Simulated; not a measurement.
# InSb: tests of the settings, part 2 of 2

The task, for InSb: see how the mixing step moves the results, then sweep the length of the Broyden history.

DFT PBE, scalar-relativistic, plane waves, PAW. Earlier steps stand in the parts before.

## Step 9: Length of the Broyden history set to 1

Input file input.yaml:

```yaml
crystal:
  lattice:
    - [5.92042, 0.0, 0.0]
    - [0.0, 5.938004, 0.0]
    - [0.0, 0.0, 3.222499]
  atoms:
    - { symbol: In, position: [0.0, 0.0, 0.008805] }
    - { symbol: In, position: [0.5, 0.5, 0.991195] }
    - { symbol: Sb, position: [0.0, 0.5, 0.276997] }
    - { symbol: Sb, position: [0.5, 0.0, 0.723003] }
basis:
  ecutwfc: 420
kpoints:
  mp_grid: { grid: [8, 8, 14] }
hamiltonian:
  xc: pbe
scf:
  occupations: { method: gaussian, width: 0.1 }
  mixing: { ndim: 1, algorithm: broyden }
  max_iter: 120
  lower_state_search: "off"
  initial_density: { chi_scale: 0, normalization: atom }
output:
  forces: true
  stress: true
  eigenvalues: true
```

Command:

```bash
$ dft run input.yaml --threads 1 --pin off --max-ram 2560MiB --backend cpu --events-out ev --progress --plain --runs-dir out
```

Output, cut to the lines that bear on the results:

```text
Warning: RAYON_NUM_THREADS=1 ignored (pool sized by the plan → 1); use --threads N
[...]
Pseudopotentials: kind: paw
Pseudopotential: In, paw, valence charge 13, recommended cutoff 420 eV (normal), In.paw
Pseudopotential: Sb, paw, valence charge 15, recommended cutoff 420 eV (normal), Sb.paw
Functional definition: PBE
[...]
Crystal: 4 atoms, lattice volume = 113.288 Å³
Basis set: ecut = 420 eV, 2203 PW (Γ), exchange–correlation on 80×80×48 points (8 copies of the dense FFT grid, shifted against one another)
Bands: 34, of which v1, the nominal top of the filled ones, is band 28 counted from 1 (27 counted from 0)
Symmetry: 8 space group operations
Space group: Pmmn (ITA 59), of the structure as read, at distance tolerance 4.8e-5 Å
k-points: 200 of 896
[...]
SCF iter   1: F=—  HF=-24164.708444 eV  |F-HF|=—  |Δ(HF+E_count)|=         —  Δρ=1.45e-2  dr2=3.37e-1  ethr=3.10e-3  ⟨swp⟩=7.5  Hψ=29600  notcnv=0
[...]
SCF converged after 9 iterations
Stability not checked: this state was not tested for a lower state beside it, because the mixer in use, unlike msr1, does not test its closes by its own steps (another_mixer; see scf.mixing.algorithm and scf.lower_state_search)
Free energy (F): -24164.629518 eV
[...]
E sigma→0 (E₀):  -24164.625122 eV
Entropy (-TS):   -0.008791 eV (-2.198 meV/atom)
Fermi energy:    9.810199 eV
[...]
--- Forces (eV/Å), atoms counted from 1 ---
  atom   1  In     0.00000000     0.00000000    -0.00005024
  atom   2  In     0.00000000     0.00000000     0.00005024
  atom   3  Sb     0.00000000     0.00000000    -0.05999985
  atom   4  Sb     0.00000000     0.00000000     0.05999985
[...]
--- Stress (GPa, compression-positive) ---
       -0.137710       0.000000       0.000000
        0.000000      -0.085272       0.000000
        0.000000       0.000000       0.344245
  P = ⅓ Tr σ = 0.0404 GPa (0.404 kbar)
--- Band table (eV; the first three rows and the last of 200) ---
[...]
```

Run time: 55 s. Hardware: 1 thread of Intel Xeon at 2.70GHz, shared host; peak memory 0.75 GiB.

This run gives -6041.1563 eV/atom at zero smearing, pressure 0.04 GPa, largest force 0.060 eV/Å and no gap on the mesh.

## Step 10: Length of the Broyden history: 2

Changes to input.yaml since step 9:

```diff
@@ -18,3 +18,3 @@
   occupations: { method: gaussian, width: 0.1 }
-  mixing: { ndim: 1, algorithm: broyden }
+  mixing: { ndim: 2, algorithm: broyden }
   max_iter: 120
```

Command:

```bash
$ dft run input.yaml --threads 1 --pin off --max-ram 2560MiB --backend cpu --events-out ev --progress --plain --runs-dir out
```

Output, cut to the lines that bear on the results:

```text
Warning: RAYON_NUM_THREADS=1 ignored (pool sized by the plan → 1); use --threads N
[...]
[... 4 set-up lines as earlier in the session ...]
[...]
Crystal: 4 atoms, lattice volume = 113.288 Å³
Basis set: ecut = 420 eV, 2203 PW (Γ), exchange–correlation on 80×80×48 points (8 copies of the dense FFT grid, shifted against one another)
Bands: 34, of which v1, the nominal top of the filled ones, is band 28 counted from 1 (27 counted from 0)
[... 2 set-up lines as earlier in the session ...]
k-points: 200 of 896
[...]
SCF iter   1: F=—  HF=-24164.708444 eV  |F-HF|=—  |Δ(HF+E_count)|=         —  Δρ=1.45e-2  dr2=3.37e-1  ethr=3.10e-3  ⟨swp⟩=7.5  Hψ=29600  notcnv=0
[...]
SCF converged after 9 iterations
Stability not checked: this state was not tested for a lower state beside it, because the mixer in use, unlike msr1, does not test its closes by its own steps (another_mixer; see scf.mixing.algorithm and scf.lower_state_search)
Free energy (F): -24164.629518 eV
[...]
E sigma→0 (E₀):  -24164.625122 eV
Entropy (-TS):   -0.008791 eV (-2.198 meV/atom)
Fermi energy:    9.810219 eV
[...]
--- Forces (eV/Å), atoms counted from 1 ---
  atom   1  In     0.00000000     0.00000000    -0.00005038
  atom   2  In     0.00000000     0.00000000     0.00005038
  atom   3  Sb     0.00000000     0.00000000    -0.05999672
  atom   4  Sb     0.00000000     0.00000000     0.05999672
[...]
--- Stress (GPa, compression-positive) ---
       -0.137695       0.000000       0.000000
        0.000000      -0.085259       0.000000
        0.000000       0.000000       0.344465
  P = ⅓ Tr σ = 0.0405 GPa (0.405 kbar)
--- Band table (eV; the first three rows and the last of 200) ---
[...]
```

Run time: 44 s. Hardware: 1 thread of Intel Xeon at 2.70GHz, shared host; peak memory 0.75 GiB.

This run gives -6041.1563 eV/atom at zero smearing, pressure 0.04 GPa, largest force 0.060 eV/Å and no gap on the mesh.

## Step 11: Length of the Broyden history set to 5

Changes to input.yaml since step 10:

```diff
@@ -18,3 +18,3 @@
   occupations: { method: gaussian, width: 0.1 }
-  mixing: { ndim: 2, algorithm: broyden }
+  mixing: { ndim: 5, algorithm: broyden }
   max_iter: 120
```

Command:

```bash
$ dft run input.yaml --threads 1 --pin off --max-ram 2560MiB --backend cpu --events-out ev --progress --plain --runs-dir out
```

Output, cut to the lines that bear on the results:

```text
Warning: RAYON_NUM_THREADS=1 ignored (pool sized by the plan → 1); use --threads N
[...]
[... 4 set-up lines as earlier in the session ...]
[...]
Crystal: 4 atoms, lattice volume = 113.288 Å³
Basis set: ecut = 420 eV, 2203 PW (Γ), exchange–correlation on 80×80×48 points (8 copies of the dense FFT grid, shifted against one another)
Bands: 34, of which v1, the nominal top of the filled ones, is band 28 counted from 1 (27 counted from 0)
[... 2 set-up lines as earlier in the session ...]
k-points: 200 of 896
[...]
SCF iter   1: F=—  HF=-24164.708444 eV  |F-HF|=—  |Δ(HF+E_count)|=         —  Δρ=1.45e-2  dr2=3.37e-1  ethr=3.10e-3  ⟨swp⟩=7.5  Hψ=29600  notcnv=0
[...]
SCF converged after 8 iterations
Stability not checked: this state was not tested for a lower state beside it, because the mixer in use, unlike msr1, does not test its closes by its own steps (another_mixer; see scf.mixing.algorithm and scf.lower_state_search)
Free energy (F): -24164.629518 eV
[...]
E sigma→0 (E₀):  -24164.625122 eV
Entropy (-TS):   -0.008790 eV (-2.198 meV/atom)
Fermi energy:    9.810195 eV
[...]
--- Forces (eV/Å), atoms counted from 1 ---
  atom   1  In     0.00000000     0.00000000    -0.00005073
  atom   2  In     0.00000000     0.00000000     0.00005073
  atom   3  Sb     0.00000000     0.00000000    -0.05999888
  atom   4  Sb     0.00000000     0.00000000     0.05999888
[...]
--- Stress (GPa, compression-positive) ---
       -0.137766       0.000000       0.000000
        0.000000      -0.085326       0.000000
        0.000000       0.000000       0.344458
  P = ⅓ Tr σ = 0.0405 GPa (0.405 kbar)
--- Band table (eV; the first three rows and the last of 200) ---
[...]
```

It took 41 s on 1 thread of Intel Xeon at 2.70GHz, shared host; peak memory 0.75 GiB.

This run gives -6041.1563 eV/atom at zero smearing, pressure 0.04 GPa, largest force 0.060 eV/Å and no gap on the mesh.

## Step 12: Length of the Broyden history: 8

Changes to input.yaml since step 11:

```diff
@@ -18,3 +18,3 @@
   occupations: { method: gaussian, width: 0.1 }
-  mixing: { ndim: 5, algorithm: broyden }
+  mixing: { ndim: 8, algorithm: broyden }
   max_iter: 120
```

Command:

```bash
$ dft run input.yaml --threads 1 --pin off --max-ram 2560MiB --backend cpu --events-out ev --progress --plain --runs-dir out
```

Output, cut to the lines that bear on the results:

```text
Warning: RAYON_NUM_THREADS=1 ignored (pool sized by the plan → 1); use --threads N
[...]
[... 4 set-up lines as earlier in the session ...]
[...]
Crystal: 4 atoms, lattice volume = 113.288 Å³
Basis set: ecut = 420 eV, 2203 PW (Γ), exchange–correlation on 80×80×48 points (8 copies of the dense FFT grid, shifted against one another)
Bands: 34, of which v1, the nominal top of the filled ones, is band 28 counted from 1 (27 counted from 0)
[... 2 set-up lines as earlier in the session ...]
k-points: 200 of 896
[...]
SCF iter   1: F=—  HF=-24164.708444 eV  |F-HF|=—  |Δ(HF+E_count)|=         —  Δρ=1.45e-2  dr2=3.37e-1  ethr=3.10e-3  ⟨swp⟩=7.5  Hψ=29600  notcnv=0
[...]
SCF converged after 9 iterations
Stability not checked: this state was not tested for a lower state beside it, because the mixer in use, unlike msr1, does not test its closes by its own steps (another_mixer; see scf.mixing.algorithm and scf.lower_state_search)
Free energy (F): -24164.629518 eV
[...]
E sigma→0 (E₀):  -24164.625122 eV
Entropy (-TS):   -0.008791 eV (-2.198 meV/atom)
Fermi energy:    9.810157 eV
[...]
--- Forces (eV/Å), atoms counted from 1 ---
  atom   1  In     0.00000000     0.00000000    -0.00005144
  atom   2  In     0.00000000     0.00000000     0.00005144
  atom   3  Sb     0.00000000     0.00000000    -0.05998792
  atom   4  Sb     0.00000000     0.00000000     0.05998792
[...]
--- Stress (GPa, compression-positive) ---
       -0.137696       0.000000       0.000000
        0.000000      -0.085255       0.000000
        0.000000       0.000000       0.344321
  P = ⅓ Tr σ = 0.0405 GPa (0.405 kbar)
--- Band table (eV; the first three rows and the last of 200) ---
[...]
```

Wall time 45 s (1 thread of Intel Xeon at 2.70GHz, shared host); peak memory 0.75 GiB.

Result: -6041.1563 eV/atom at zero smearing, pressure 0.04 GPa, largest force 0.060 eV/Å and no gap on the mesh.

## Step 13: What the length of the Broyden history changes

Each run starts from the atoms' densities, without the program's better default start. The mixer is switched to Broyden's for this series.

| length of the Broyden history | converged | SCF cycles | energy above the lowest (meV/atom) | CPU time |
| --- | --- | --- | --- | --- |
| 1 | yes | 9 | 0.00 | 55 s |
| 2 | yes | 9 | 0.00 | 44 s |
| 5 | yes | 8 | 0.00 | 41 s |
| 8 | yes | 9 | 0.00 | 46 s |

The times were taken beside other jobs on the same host; read them as orders of magnitude.

Residual dr2 (eV) at cycles 1, 3, 5 and 9:

| length of the Broyden history | 1 | 3 | 5 | 9 |
| --- | --- | --- | --- | --- |
| 1 | 3.4e-01 | 4.9e-03 | 1.0e-04 | 7.4e-08 |
| 2 | 3.4e-01 | 4.9e-03 | 9.2e-05 | 6.8e-08 |
| 5 | 3.4e-01 | 4.9e-03 | 9.9e-05 | done |
| 8 | 3.4e-01 | 4.9e-03 | 9.9e-05 | 2.7e-08 |

## Step 14: Summary of results

This closing draws on all 2 parts.

```
                                    quantity                          value
                  fewest cycles, mixing step  8 with 0.05, 0.1, 0.2 and 0.4
fewest cycles, length of the Broyden history                       8 with 5
```

For the mixing step, the fewest cycles, 8, come with 0.05, 0.1, 0.2 and 0.4; the most, 9, with 0.02. A difference of one cycle can be an accident of the threshold. The converged energies agree, as they must where the state is the same. The default mixer learns its step from the history of residuals, so the typed step mostly sets the first cycles. Cycles by length of the Broyden history: 8 for 5, up to 9 for 1, 2 and 8. The runs treat Sb without spin-orbit coupling.
